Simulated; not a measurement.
# GaAsSe2: a trial structure relaxed

The task: take a trial cell of GaAsSe2 to zero force and stress.

Program: an electronic-structure code. Level of theory: DFT PBE, scalar-relativistic, plane waves, PAW. These are calculated values, not measurements.

1 further run of the same task is left out (it didn't finish).

### 1 The system as given

Symmetry: P-4m2, No. 115, tetragonal system. The conventional cell has a = 4.086 Å, b = 4.086 Å, c = 6.413 Å, α = 90.00°, β = 90.00°, γ = 90.00°. Ga (site symmetry -4m2) is surrounded by 4 Se at 2.69 Å. Around As (site symmetry -4m2) lie 4 Se at 2.51 Å. Se (site symmetry 2mm) has 2 As at 2.51 Å and 2 Ga at 2.69 Å as nearest neighbours.

Structure file:

```
CELL_PARAMETERS angstrom
4.08599 0.00000 0.00000
0.00000 4.08599 0.00000
0.00000 0.00000 6.41268
ATOMIC_POSITIONS crystal
Ga 0.00000 0.00000 0.00000
As 0.50000 0.50000 0.50000
Se 0.00000 0.50000 0.27195
Se 0.50000 0.00000 0.72805
```

The cell is invented: species swapped into a database cell of GaAgSe2 (P-4m2, No. 115), with As on the Ga sites and Ga on the Ag sites. The dimensions are guesses.

### 2 A first look at the guess

Contents of input.yaml:

```yaml
crystal:
  lattice:
    - [4.08598788, 0.0, 0.0]
    - [0.0, 4.08598788, 0.0]
    - [0.0, 0.0, 6.41267838]
  atoms:
    - { symbol: Ga, position: [0.0, 0.0, 0.0] }
    - { symbol: As, position: [0.5, 0.5, 0.5] }
    - { symbol: Se, position: [0.0, 0.5, 0.271954] }
    - { symbol: Se, position: [0.5, 0.0, 0.728046] }
basis:
  ecutwfc: 420
kpoints:
  mp_grid: { grid: [4, 4, 4] }
hamiltonian:
  xc: pbe
scf:
  occupations: { method: gaussian, width: 0.1 }
  lower_state_search: "off"
output:
  forces: true
  stress: true
  eigenvalues: true
```

Started as:

```bash
$ dft run input.yaml --threads 1 --pin off --max-ram 2560MiB --backend cpu --events-out ev --progress --plain --runs-dir out
```

What it wrote, shortened:

```text
[...]
SCF converged after 7 iterations
Free energy (F): -19576.775131 eV
[...]
E sigma→0 (E₀):  -19576.768936 eV
Entropy (-TS):   -0.012389 eV (-3.097 meV/atom)
Fermi energy:    7.461492 eV
[...]
--- Forces (eV/Å), atoms counted from 1 ---
  atom   1  Ga     0.00000000    -0.00000000    -0.00000000
  atom   2  As     0.00000000     0.00000000    -0.00000000
  atom   3  Se    -0.00000000     0.00000000    -0.67563666
  atom   4  Se    -0.00000000     0.00000000     0.67563666
[...]
--- Stress (GPa, compression-positive) ---
        6.321336       0.000000       0.000000
        0.000000       6.321336       0.000000
        0.000000       0.000000       8.203290
  P = ⅓ Tr σ = 6.9487 GPa (69.487 kbar)
--- Band table (eV; the first three rows and the last of 18) ---
[...]
```

It took 3.7 s on 1 thread of Intel Xeon Platinum 8488C (Sapphire Rapids), shared host; peak memory 0.43 GiB.

Read-out: pressure 6.9 GPa, largest force 0.68 eV/Å, gap on this mesh none (metal). A cheap, loose relaxation comes first.

### 3 Rough relaxation on the coarse mesh

Edit input.yaml of step 2 so:

```diff
@@ -23 +23,6 @@
   eigenvalues: true
+relax:
+  adjacent_minimum: "off"
+  f_tol: 0.04
+  max_steps: 70
+  cell: { stress_tol: 0.4 }
```

Started as:

```bash
$ dft run input.yaml --threads 1 --pin off --max-ram 2560MiB --backend cpu --events-out ev --progress --plain --runs-dir out
```

What it wrote:

```text
Warning: RAYON_NUM_THREADS=1 ignored (pool sized by the plan → 1); use --threads N
Engine: dft, x86_64-unknown-linux-gnu
Pseudopotentials: kind: paw
Pseudopotential: Ga, paw, valence charge 13, recommended cutoff 420 eV (normal), Ga.paw
Pseudopotential: As, paw, valence charge 15, recommended cutoff 420 eV (normal), As.paw
Pseudopotential: Se, paw, valence charge 16, recommended cutoff 420 eV (normal), Se.paw
Functional definition: PBE
  parameter kappa = 0.804
  parameter beta = 0.06672455060314922
  exchange = pbe_x(kappa = kappa, mu = beta*pi^2/3)
  correlation = pbe_c(beta = beta)
Crystal: 4 atoms, lattice volume = 107.062 Å³
Basis set: ecut = 420 eV, 2117 PW (Γ), exchange–correlation on 60×60×90 points (8 copies of the dense FFT grid, shifted against one another)
Bands: 36, of which v1, the nominal top of the filled ones, is band 30 counted from 1 (29 counted from 0)
Symmetry: 8 space group operations
Space group: P-4m2 (ITA 115), of the structure as read, at distance tolerance 4.7e-5 Å
k-points: 18 of 64 (time reversal used)
Non-local potential: Ga, projectors of the file, l = 0: 2, l = 1: 2, l = 2: 3, l = 3: 1
Non-local potential: As, projectors of the file, l = 0: 2, l = 1: 2, l = 2: 3, l = 3: 1
Non-local potential: Se, projectors of the file, l = 0: 2, l = 1: 2, l = 2: 3, l = 3: 1
PAW form: soft (Blöchl's): semilocal exchange-correlation on the pseudo side does not see the compensation charge
PAW one-centre angular grid: Ga, 590 points (default); XC on 64 Gauss nodes
PAW one-centre angular grid: As, 590 points (default); XC on 64 Gauss nodes
PAW one-centre angular grid: Se, 590 points (default); XC on 64 Gauss nodes
Initial density: superposition of atomic densities (neutral atoms: chi_scale 0, normalization atom), corrected by the library's trained network
Initial wavefunctions: pseudopotential atomic-orbital guess
Functional: x = pbe(κ = 0.804, μ = 0.2195149727645171), c = pbe(β = 0.06672455060314922)
SCF iter   1: F=—  HF=-19576.780885 eV  |F-HF|=—  |Δ(HF+E_count)|=         —  Δρ=3.37e-3  dr2=3.15e-2  ethr=1.77e-3  ⟨swp⟩=5.6  Hψ=2448  notcnv=0
preconditioner: auto → LDOS  [metal: Δε(μ)=0.070 eV  Ē_g=12.078 eV  σ=0.100 eV  W_gap=0.37  n_scr=28 (ndim 8)  ℏωp=19.7 eV  f_vac=0.126  D(μ)=2.15/eV (n_scr^D=14)  β→1.0]
SCF iter   2: F=—  HF=-19576.775967 eV  |F-HF|=—  |Δ(HF+E_count)|=   4.92e-3  Δρ=1.45e-3  dr2=2.78e-3  ethr=5.25e-5  ⟨swp⟩=2.0  Hψ=957  notcnv=0  defer=12
SCF iter   3: F=—  HF=-19576.775448 eV  |F-HF|=—  |Δ(HF+E_count)|=   5.20e-4  Δρ=6.92e-4  dr2=1.59e-3  ethr=4.64e-6  ⟨swp⟩=2.0  Hψ=1175  notcnv=0  defer=12
SCF iter   4: F=—  HF=-19576.775155 eV  |F-HF|=—  |Δ(HF+E_count)|=   2.92e-4  Δρ=2.02e-4  dr2=1.33e-4  ethr=2.66e-6  ⟨swp⟩=2.0  Hψ=723  notcnv=0  defer=13
SCF iter   5: F=—  HF=-19576.775144 eV  |F-HF|=—  |Δ(HF+E_count)|=   1.10e-5  Δρ=8.78e-5  dr2=1.09e-5  ethr=2.22e-7  ⟨swp⟩=2.0  Hψ=895  notcnv=0  defer=13
SCF iter   6: F=—  HF=-19576.775131 eV  |F-HF|=—  |Δ(HF+E_count)|=   1.34e-5  Δρ=2.24e-5  dr2=6.02e-7  ethr=1.81e-8  ⟨swp⟩=2.0  Hψ=968  notcnv=0  defer=13
SCF iter   7: F=-19576.775131 eV  HF=-19576.775131 eV  |F-HF|=3.95e-8  |Δ(HF+E_count)|=   1.18e-7  Δρ=5.87e-6  dr2=5.73e-8  ethr=1.67e-10  ⟨swp⟩=7.9  Hψ=2833  notcnv=0
SCF 1 converged in 7 iterations: F = -19576.775131 eV  dr2 = 5.73e-8
relax step   1: F+E_penalty+E_count = -19576.77513102 eV  Δ(F+E_penalty+E_count) = +0.000e0 eV  max|allowed force component| = 6.756e-1 eV/Å  Δτ_max = 0.0000 Å  P = +6.949 GPa  Ω = 107.062 Å³  (7 SCF iters, dr2 threshold 1.00e-7 eV, accepted)
Crystal: 4 atoms, lattice volume = 119.715 Å³
Basis set: ecut = 420 eV, 2299 PW (Γ), exchange–correlation on 60×60×90 points (8 copies of the dense FFT grid, shifted against one another)
Initial density: handed on by an earlier stage of this run
Initial wavefunctions: those handed on with the density
iter 1 solved again at ethr=1.12e-4 eV; its pass at ethr=3.10e-3 eV (dr2=6.69e-2 eV) is discarded
SCF iter   1: F=—  HF=-19577.119119 eV  |F-HF|=—  |Δ(HF+E_count)|=         —  Δρ=4.37e-3  dr2=6.72e-2  ethr=1.12e-4  ⟨swp⟩=1.4  Hψ=3632  notcnv=0
preconditioner: auto → LDOS  [metal: Δε(μ)=0.014 eV  Ē_g=11.541 eV  σ=0.100 eV  W_gap=0.08  n_scr=36 (ndim 8)  ℏωp=18.6 eV  f_vac=0.174  D(μ)=2.99/eV (n_scr^D=20)  β→1.0]
SCF iter   2: F=—  HF=-19577.104007 eV  |F-HF|=—  |Δ(HF+E_count)|=   1.51e-2  Δρ=3.35e-3  dr2=1.12e-2  ethr=1.12e-4  ⟨swp⟩=3.4  Hψ=1311  notcnv=0
SCF iter   3: F=—  HF=-19577.102102 eV  |F-HF|=—  |Δ(HF+E_count)|=   1.90e-3  Δρ=1.17e-3  dr2=6.45e-3  ethr=1.87e-5  ⟨swp⟩=2.8  Hψ=1248  notcnv=0
SCF iter   4: F=—  HF=-19577.100855 eV  |F-HF|=—  |Δ(HF+E_count)|=   1.25e-3  Δρ=8.30e-4  dr2=1.73e-3  ethr=1.08e-5  ⟨swp⟩=2.0  Hψ=909  notcnv=0
SCF iter   5: F=—  HF=-19577.100463 eV  |F-HF|=—  |Δ(HF+E_count)|=   3.92e-4  Δρ=2.99e-4  dr2=2.67e-4  ethr=2.88e-6  ⟨swp⟩=2.0  Hψ=920  notcnv=0
SCF iter   6: F=—  HF=-19577.100305 eV  |F-HF|=—  |Δ(HF+E_count)|=   1.58e-4  Δρ=7.28e-5  dr2=1.39e-5  ethr=4.45e-7  ⟨swp⟩=2.0  Hψ=965  notcnv=0
SCF iter   7: F=—  HF=-19577.100306 eV  |F-HF|=—  |Δ(HF+E_count)|=   2.96e-7  Δρ=2.04e-5  dr2=7.93e-7  ethr=2.32e-8  ⟨swp⟩=2.0  Hψ=1192  notcnv=0
SCF iter   8: F=-19577.100305 eV  HF=-19577.100305 eV  |F-HF|=4.97e-8  |Δ(HF+E_count)|=   9.26e-7  Δρ=1.20e-5  dr2=2.38e-7  ethr=6.67e-10  ⟨swp⟩=7.2  Hψ=3222  notcnv=0
SCF 2 converged in 8 iterations: F = -19577.100305 eV  dr2 = 2.38e-7
relax step   2: F+E_penalty+E_count = -19577.10030474 eV  Δ(F+E_penalty+E_count) = -3.252e-1 eV  max|allowed force component| = 3.135e-2 eV/Å  Δτ_max = 0.0472 Å  P = +0.949 GPa  Ω = 119.715 Å³  energy of the carried Pulay correction = -1.262e-3 eV  (8 SCF iters, dr2 threshold 4.00e-7 eV, accepted)
Crystal: 4 atoms, lattice volume = 122.471 Å³
Basis set: ecut = 420 eV, 2367 PW (Γ), exchange–correlation on 60×60×90 points (8 copies of the dense FFT grid, shifted against one another)
iter 1 solved again at ethr=9.38e-6 eV; its pass at ethr=3.10e-3 eV (dr2=5.63e-3 eV) is discarded
SCF iter   1: F=—  HF=-19577.116099 eV  |F-HF|=—  |Δ(HF+E_count)|=         —  Δρ=1.77e-3  dr2=5.78e-3  ethr=9.38e-6  ⟨swp⟩=2.3  Hψ=3259  notcnv=0
preconditioner: auto → LDOS  [insulator: Δε(μ)=0.098 eV  Ē_g=11.542 eV  σ=0.100 eV  W_gap=0.51  n_scr=36 (ndim 8)  ℏωp=18.4 eV  f_vac=0.176  D(μ)=2.02/eV (n_scr^D=6)  ε∞_Penn≈3.5  β→1.0]
SCF iter   2: F=—  HF=-19577.114716 eV  |F-HF|=—  |Δ(HF+E_count)|=   1.38e-3  Δρ=4.08e-4  dr2=2.71e-4  ethr=9.38e-6  ⟨swp⟩=2.0  Hψ=812  notcnv=0
SCF iter   3: F=—  HF=-19577.114667 eV  |F-HF|=—  |Δ(HF+E_count)|=   4.90e-5  Δρ=1.28e-4  dr2=4.00e-5  ethr=4.51e-7  ⟨swp⟩=2.0  Hψ=1011  notcnv=0
SCF iter   4: F=—  HF=-19577.114649 eV  |F-HF|=—  |Δ(HF+E_count)|=   1.80e-5  Δρ=5.01e-5  dr2=2.94e-6  ethr=6.67e-8  ⟨swp⟩=2.1  Hψ=1190  notcnv=0
SCF iter   5: F=—  HF=-19577.114649 eV  |F-HF|=—  |Δ(HF+E_count)|=   5.10e-8  Δρ=2.34e-5  dr2=1.46e-6  ethr=6.67e-10  ⟨swp⟩=7.3  Hψ=3398  notcnv=0
SCF iter   6: F=-19577.114648 eV  HF=-19577.114648 eV  |F-HF|=4.31e-8  |Δ(HF+E_count)|=   6.71e-7  Δρ=5.32e-6  dr2=8.07e-8  ethr=6.67e-10  ⟨swp⟩=3.1  Hψ=2722  notcnv=0
SCF 3 converged in 6 iterations: F = -19577.114648 eV  dr2 = 8.07e-8
relax step   3: F+E_penalty+E_count = -19577.11464798 eV  Δ(F+E_penalty+E_count) = -1.434e-2 eV  max|allowed force component| = 1.266e-1 eV/Å  Δτ_max = 0.0147 Å  P = +0.306 GPa  Ω = 122.471 Å³  energy of the carried Pulay correction = -1.519e-3 eV  (6 SCF iters, dr2 threshold 4.00e-7 eV, accepted)
Crystal: 4 atoms, lattice volume = 129.577 Å³
Basis set: ecut = 420 eV, 2551 PW (Γ), exchange–correlation on 60×60×90 points (8 copies of the dense FFT grid, shifted against one another)
iter 1 solved again at ethr=8.68e-5 eV; its pass at ethr=3.10e-3 eV (dr2=5.21e-2 eV) is discarded
SCF iter   1: F=—  HF=-19577.139036 eV  |F-HF|=—  |Δ(HF+E_count)|=         —  Δρ=5.89e-3  dr2=5.18e-2  ethr=8.68e-5  ⟨swp⟩=1.9  Hψ=3548  notcnv=0
preconditioner: auto → LDOS  [metal: Δε(μ)=0.093 eV  Ē_g=11.366 eV  σ=0.100 eV  W_gap=0.43  n_scr=36 (ndim 8)  ℏωp=17.9 eV  f_vac=0.199  D(μ)=0.67/eV (n_scr^D=2)  β→1.0]
SCF iter   2: F=—  HF=-19577.135632 eV  |F-HF|=—  |Δ(HF+E_count)|=   3.40e-3  Δρ=3.71e-3  dr2=4.31e-2  ethr=8.64e-5  ⟨swp⟩=3.0  Hψ=1386  notcnv=0
SCF iter   3: F=—  HF=-19577.126401 eV  |F-HF|=—  |Δ(HF+E_count)|=   9.23e-3  Δρ=8.57e-4  dr2=3.03e-3  ethr=7.18e-5  ⟨swp⟩=2.1  Hψ=883  notcnv=0
SCF iter   4: F=—  HF=-19577.125737 eV  |F-HF|=—  |Δ(HF+E_count)|=   6.63e-4  Δρ=1.49e-4  dr2=5.75e-5  ethr=5.06e-6  ⟨swp⟩=2.0  Hψ=1210  notcnv=0
SCF iter   5: F=—  HF=-19577.125683 eV  |F-HF|=—  |Δ(HF+E_count)|=   5.39e-5  Δρ=5.73e-5  dr2=4.60e-6  ethr=9.58e-8  ⟨swp⟩=2.0  Hψ=1191  notcnv=0
SCF iter   6: F=-19577.125684 eV  HF=-19577.125685 eV  |F-HF|=3.61e-7  |Δ(HF+E_count)|=   1.41e-6  Δρ=1.53e-5  dr2=3.88e-7  ethr=6.67e-10  ⟨swp⟩=6.0  Hψ=3439  notcnv=0
SCF 4 converged in 6 iterations: F = -19577.125684 eV  dr2 = 3.88e-7
relax step   4: F+E_penalty+E_count = -19577.12568443 eV  Δ(F+E_penalty+E_count) = -1.104e-2 eV  max|allowed force component| = 5.684e-2 eV/Å  Δτ_max = 0.0930 Å  P = -0.602 GPa  Ω = 129.577 Å³  energy of the carried Pulay correction = -2.153e-3 eV  (6 SCF iters, dr2 threshold 4.00e-7 eV, accepted)
Crystal: 4 atoms, lattice volume = 127.166 Å³
Basis set: ecut = 420 eV, 2527 PW (Γ), exchange–correlation on 60×60×90 points (8 copies of the dense FFT grid, shifted against one another)
iter 1 solved again at ethr=6.05e-6 eV; its pass at ethr=3.10e-3 eV (dr2=3.63e-3 eV) is discarded
SCF iter   1: F=—  HF=-19577.132524 eV  |F-HF|=—  |Δ(HF+E_count)|=         —  Δρ=1.34e-3  dr2=3.57e-3  ethr=6.05e-6  ⟨swp⟩=1.7  Hψ=3263  notcnv=0
preconditioner: auto → LDOS  [metal: Δε(μ)=0.089 eV  Ē_g=11.456 eV  σ=0.100 eV  W_gap=0.46  n_scr=36 (ndim 8)  ℏωp=18.0 eV  f_vac=0.191  D(μ)=0.87/eV (n_scr^D=2)  β→1.0]
SCF iter   2: F=—  HF=-19577.131914 eV  |F-HF|=—  |Δ(HF+E_count)|=   6.09e-4  Δρ=8.00e-4  dr2=1.44e-3  ethr=5.95e-6  ⟨swp⟩=2.4  Hψ=1100  notcnv=0
SCF iter   3: F=—  HF=-19577.131531 eV  |F-HF|=—  |Δ(HF+E_count)|=   3.84e-4  Δρ=1.91e-4  dr2=9.28e-5  ethr=2.41e-6  ⟨swp⟩=2.7  Hψ=1187  notcnv=0
SCF iter   4: F=—  HF=-19577.131467 eV  |F-HF|=—  |Δ(HF+E_count)|=   6.40e-5  Δρ=3.40e-5  dr2=1.77e-6  ethr=1.55e-7  ⟨swp⟩=2.6  Hψ=1189  notcnv=0
SCF iter   5: F=—  HF=-19577.131467 eV  |F-HF|=—  |Δ(HF+E_count)|=   5.77e-7  Δρ=1.41e-5  dr2=2.47e-7  ethr=6.67e-10  ⟨swp⟩=7.0  Hψ=3157  notcnv=0
SCF iter   6: F=-19577.131467 eV  HF=-19577.131467 eV  |F-HF|=8.92e-9  |Δ(HF+E_count)|=   1.22e-7  Δρ=4.15e-6  dr2=2.09e-8  ethr=4.12e-10  ⟨swp⟩=5.0  Hψ=2173  notcnv=0
SCF 5 converged in 6 iterations: F = -19577.131467 eV  dr2 = 2.09e-8
relax step   5: F+E_penalty+E_count = -19577.13146705 eV  Δ(F+E_penalty+E_count) = -5.783e-3 eV  max|allowed force component| = 3.992e-2 eV/Å  Δτ_max = 0.0179 Å  P = -0.147 GPa  Ω = 127.166 Å³  energy of the carried Pulay correction = -1.942e-3 eV  (6 SCF iters, dr2 threshold 4.00e-7 eV, accepted)
Basis set: ecut = 420 eV, 2527 PW (Γ), exchange–correlation on 60×60×96 points (8 copies of the dense FFT grid, shifted against one another)
Initial wavefunctions: pseudopotential atomic-orbital guess (no wavefunctions were taken with the density)
iter 1 solved again at ethr=1.31e-7 eV; its pass at ethr=3.10e-3 eV (dr2=7.84e-5 eV) is discarded
SCF iter   1: F=—  HF=-19577.084716 eV  |F-HF|=—  |Δ(HF+E_count)|=         —  Δρ=1.31e-3  dr2=8.64e-5  ethr=1.31e-7  ⟨swp⟩=2.8  Hψ=3736  notcnv=0
preconditioner: auto → LDOS  [insulator: Δε(μ)=0.103 eV  Ē_g=11.447 eV  σ=0.100 eV  W_gap=0.52  n_scr=36 (ndim 8)  ℏωp=18.0 eV  f_vac=0.193  D(μ)=0.87/eV (n_scr^D=2)  ε∞_Penn≈3.5  β→1.0]
SCF iter   2: F=—  HF=-19577.133802 eV  |F-HF|=—  |Δ(HF+E_count)|=   4.91e-2  Δρ=1.47e-4  dr2=5.64e-5  ethr=1.31e-7  ⟨swp⟩=2.3  Hψ=930  notcnv=0
SCF iter   3: F=—  HF=-19577.133622 eV  |F-HF|=—  |Δ(HF+E_count)|=   1.81e-4  Δρ=8.11e-5  dr2=3.98e-6  ethr=9.39e-8  ⟨swp⟩=2.0  Hψ=919  notcnv=0
SCF iter   4: F=—  HF=-19577.133790 eV  |F-HF|=—  |Δ(HF+E_count)|=   1.69e-4  Δρ=3.05e-5  dr2=1.50e-6  ethr=6.64e-9  ⟨swp⟩=2.0  Hψ=1192  notcnv=0
SCF iter   5: F=—  HF=-19577.133792 eV  |F-HF|=—  |Δ(HF+E_count)|=   1.94e-6  Δρ=9.10e-6  dr2=9.66e-8  ethr=2.50e-9  ⟨swp⟩=3.0  Hψ=1221  notcnv=0
SCF iter   6: F=—  HF=-19577.133792 eV  |F-HF|=—  |Δ(HF+E_count)|=   2.26e-7  Δρ=2.16e-6  dr2=7.13e-9  ethr=1.61e-10  ⟨swp⟩=2.0  Hψ=922  notcnv=0
SCF iter   7: F=-19577.133792 eV  HF=-19577.133792 eV  |F-HF|=5.28e-10  |Δ(HF+E_count)|=   1.29e-8  Δρ=6.30e-7  dr2=9.88e-10  ethr=4.27e-12  ⟨swp⟩=4.2  Hψ=2350  notcnv=0
SCF 6 converged in 7 iterations: F = -19577.133792 eV  dr2 = 9.88e-10
relax step   6: F+E_penalty+E_count = -19577.13379247 eV  Δ(F+E_penalty+E_count) = -2.325e-3 eV  max|allowed force component| = 3.997e-2 eV/Å  Δτ_max = 0.0000 Å  P = -0.126 GPa  Ω = 127.166 Å³  stress off target by 2.95e-1 GPa  SCF on the basis re-selected at this cell (its energy is not comparable with the rows above)  (7 SCF iters)
basis re-selected at this cell: Δ(F+E_penalty+E_count) = -2.325e-3 eV, ΔP = +0.022 GPa vs the last step (what re-selecting the basis moved, of the pressure what is left beyond the Pulay correction that the steps carried, after the strain that the cell walked since its last selection, with what the two solves' SCF thresholds leave and, on support functions, any second-order correction that the steps lacked; it is no measure of the basis error at this ecutwfc). The dense FFT grid was sized anew with the basis: this SCF ran on 30×30×48 points, the steps before it on 30×30×45, so part of this shift can come from that change (see relax.cell in the input reference). This SCF's stress stands 2.95e-1 GPa from its target on what of the cell is left free (relax.cell.stress_tol is 4.00e-1 GPa) and its largest allowed force component is 4.00e-2 eV/Å (relax.f_tol is 4.00e-2 eV/Å): within both
SCF converged after 7 iterations
Free energy (F): -19577.133792 eV
Harris-Foulkes:  -19577.133792 eV  (|F-HF|=5.28e-10)
Internal energy: -19577.129409 eV  (E = F + TS)
E sigma→0 (E₀):  -19577.131601 eV
Entropy (-TS):   -0.004383 eV (-1.096 meV/atom)
Fermi energy:    5.430717 eV
--- Per-component energies (eV) ---
  E_band       = -1266.869848
  E_kinetic    = 447.599605
  E_local      = -9993.700569  (includes V_loc(G=0)·N_el)
  E_nonlocal   = -1441.276213
  E_hartree    = 4889.490450
  E_xc         = -354.467965
  E_vxc        = -329.555912  (∫ρ·V_xc dr)
  E_paw        = -7638.955703  (= ΣΔE_a)
  E_vpaw       = 271.082424  (= ΣTr[D̂ρ^β])
  E_aug_tail   = -0.001291  (compensation charges beyond the density's cutoff)
  E_ewald      = -5485.817724
  E_smearing   = -0.004383  (= −TS)
  E_closure    = 0.000000  (closes the sum)
  Σ components = -19577.133792   (vs F -19577.133792, Δ=0.00e0)
--- Forces (eV/Å), atoms counted from 1 ---
  atom   1  Ga    -0.00000000    -0.00000000    -0.00000000
  atom   2  As    -0.00000000    -0.00000000     0.00000000
  atom   3  Se     0.00000000     0.00000000     0.03997177
  atom   4  Se     0.00000000     0.00000000    -0.03997177
  max |Σ_I F_I| component: 5.55e-17 eV/Å
--- Stress (GPa, compression-positive) ---
       -0.041368      -0.000000       0.000000
       -0.000000      -0.041368      -0.000000
        0.000000      -0.000000      -0.294930
  P = ⅓ Tr σ = -0.1259 GPa (-1.259 kbar)
--- Band table (eV; the first three rows and the last of 18) ---
  k-point 0: bands = ["-42.5861", "-42.5861", "-42.5861", "-42.5861", "-42.5039", "-42.5038", "-42.4781", "-42.4781", "-42.4587", "-42.4587", "-31.3325", "-31.3282", "-31.3142", "-31.3142", "-31.3055", "-9.2975", "-9.2576", "-9.2508", "-9.2508", "-9.2468", "-8.9212", "-7.5850", "-4.2572", "0.4794", "1.2904", "1.2904", "2.6306", "3.5579", "3.5579", "4.6510", "5.1194", "6.6829", "6.6829", "8.0971", "10.2664", "10.2664"]
  k-point 1: bands = ["-42.5861", "-42.5861", "-42.5861", "-42.5861", "-42.5039", "-42.5038", "-42.4781", "-42.4781", "-42.4587", "-42.4587", "-31.3325", "-31.3282", "-31.3142", "-31.3142", "-31.3055", "-9.3107", "-9.2576", "-9.2508", "-9.2508", "-9.2420", "-8.8720", "-7.6750", "-4.1129", "0.0725", "1.3249", "1.3249", "3.1698", "3.4194", "3.4194", "4.5448", "5.2196", "7.0178", "7.0178", "7.7898", "9.8415", "9.8415"]
  k-point 2: bands = ["-42.5861", "-42.5861", "-42.5861", "-42.5861", "-42.5039", "-42.5038", "-42.4781", "-42.4781", "-42.4587", "-42.4587", "-31.3325", "-31.3282", "-31.3142", "-31.3142", "-31.3055", "-9.3209", "-9.2576", "-9.2508", "-9.2508", "-9.2392", "-8.8183", "-7.7678", "-3.9612", "-0.2611", "1.3621", "1.3621", "3.2898", "3.2898", "3.7602", "4.3064", "5.3639", "7.4317", "7.4317", "7.4621", "9.3510", "9.3510"]
  k-point 17: bands = ["-42.5862", "-42.5861", "-42.5860", "-42.5860", "-42.5039", "-42.5039", "-42.4781", "-42.4780", "-42.4586", "-42.4586", "-31.3314", "-31.3284", "-31.3145", "-31.3145", "-31.3052", "-9.2849", "-9.2849", "-9.2643", "-9.2592", "-9.2322", "-7.4673", "-7.4673", "-6.0125", "-0.1498", "0.4020", "1.1636", "1.1636", "1.8491", "4.8565", "5.5319", "6.4662", "6.4662", "7.9757", "7.9757", "8.3661", "9.3354"]
--- Relaxed structure (5 steps of the walk, 5 accepted, 1 SCFs on fresh bases) ---
  F+E_penalty+E_count = -19577.13379247 eV   max|allowed force component| = 3.997e-2 eV/Å   (the final SCF, on the basis selected at the relaxed cell)
  cell:  # Å, volume = 127.1656 Å³
    - [4.283042987055435, -1.5536897492401064e-33, 7.222082473171054e-18]
    - [1.0979407561296753e-33, 4.283042987055435, 1.0689385474771932e-32]
    - [1.133456424601068e-17, 1.6776259044986695e-32, 6.932101184548731]
  atoms:
    - { symbol: Ga, position: [2.0209126603087904e-33, -3.158044273835311e-33, 1.3214590305562522e-33] }
    - { symbol: As, position: [0.5, 0.5, 0.5] }
    - { symbol: Se, position: [-2.89525600656297e-19, 0.5, 0.2786005204897598] }
    - { symbol: Se, position: [0.5, 3.299449241320472e-34, 0.72139947951024] }
```

Run time: 30 s. Hardware: 1 thread of Intel Xeon Platinum 8488C (Sapphire Rapids), shared host; peak memory 0.47 GiB.

Relaxation path:

| step | energy from step 1 (eV/cell) | largest force component (eV/Å) | pressure (GPa) | volume (Å³) |
| --- | --- | --- | --- | --- |
| 1 | 0.0000 | 0.6756 | 6.95 | 107.06 |
| 2 | -0.3252 | 0.0314 | 0.95 | 119.71 |
| 3 | -0.3395 | 0.1266 | 0.31 | 122.47 |
| 4 | -0.3506 | 0.0568 | -0.60 | 129.58 |
| 5 | -0.3563 | 0.0399 | -0.15 | 127.17 |
| 6 | -0.3587 | 0.0400 | -0.13 | 127.17 |

Step 1 is the start. Step 6 repeats the geometry before it on a plane-wave basis chosen anew for that cell, so its energy need not be comparable with the rows above.

|  | before | after | change |
| --- | --- | --- | --- |
| a (Å) | 4.086 | 4.283 | +4.8 % |
| b (Å) | 4.086 | 4.283 | +4.8 % |
| c (Å) | 6.413 | 6.932 | +8.1 % |
| volume (Å³/atom) | 26.77 | 31.79 | +18.8 % |
| shortest distance (Å) | 2.512 | 2.635 | +4.9 % |
| space group (0.01 Å) | P-4m2 | P-4m2 | same |

Forces and stress were held to the start's 8 operations: a distortion of lower symmetry was not tested.

(Continued in part 2 of 3.)
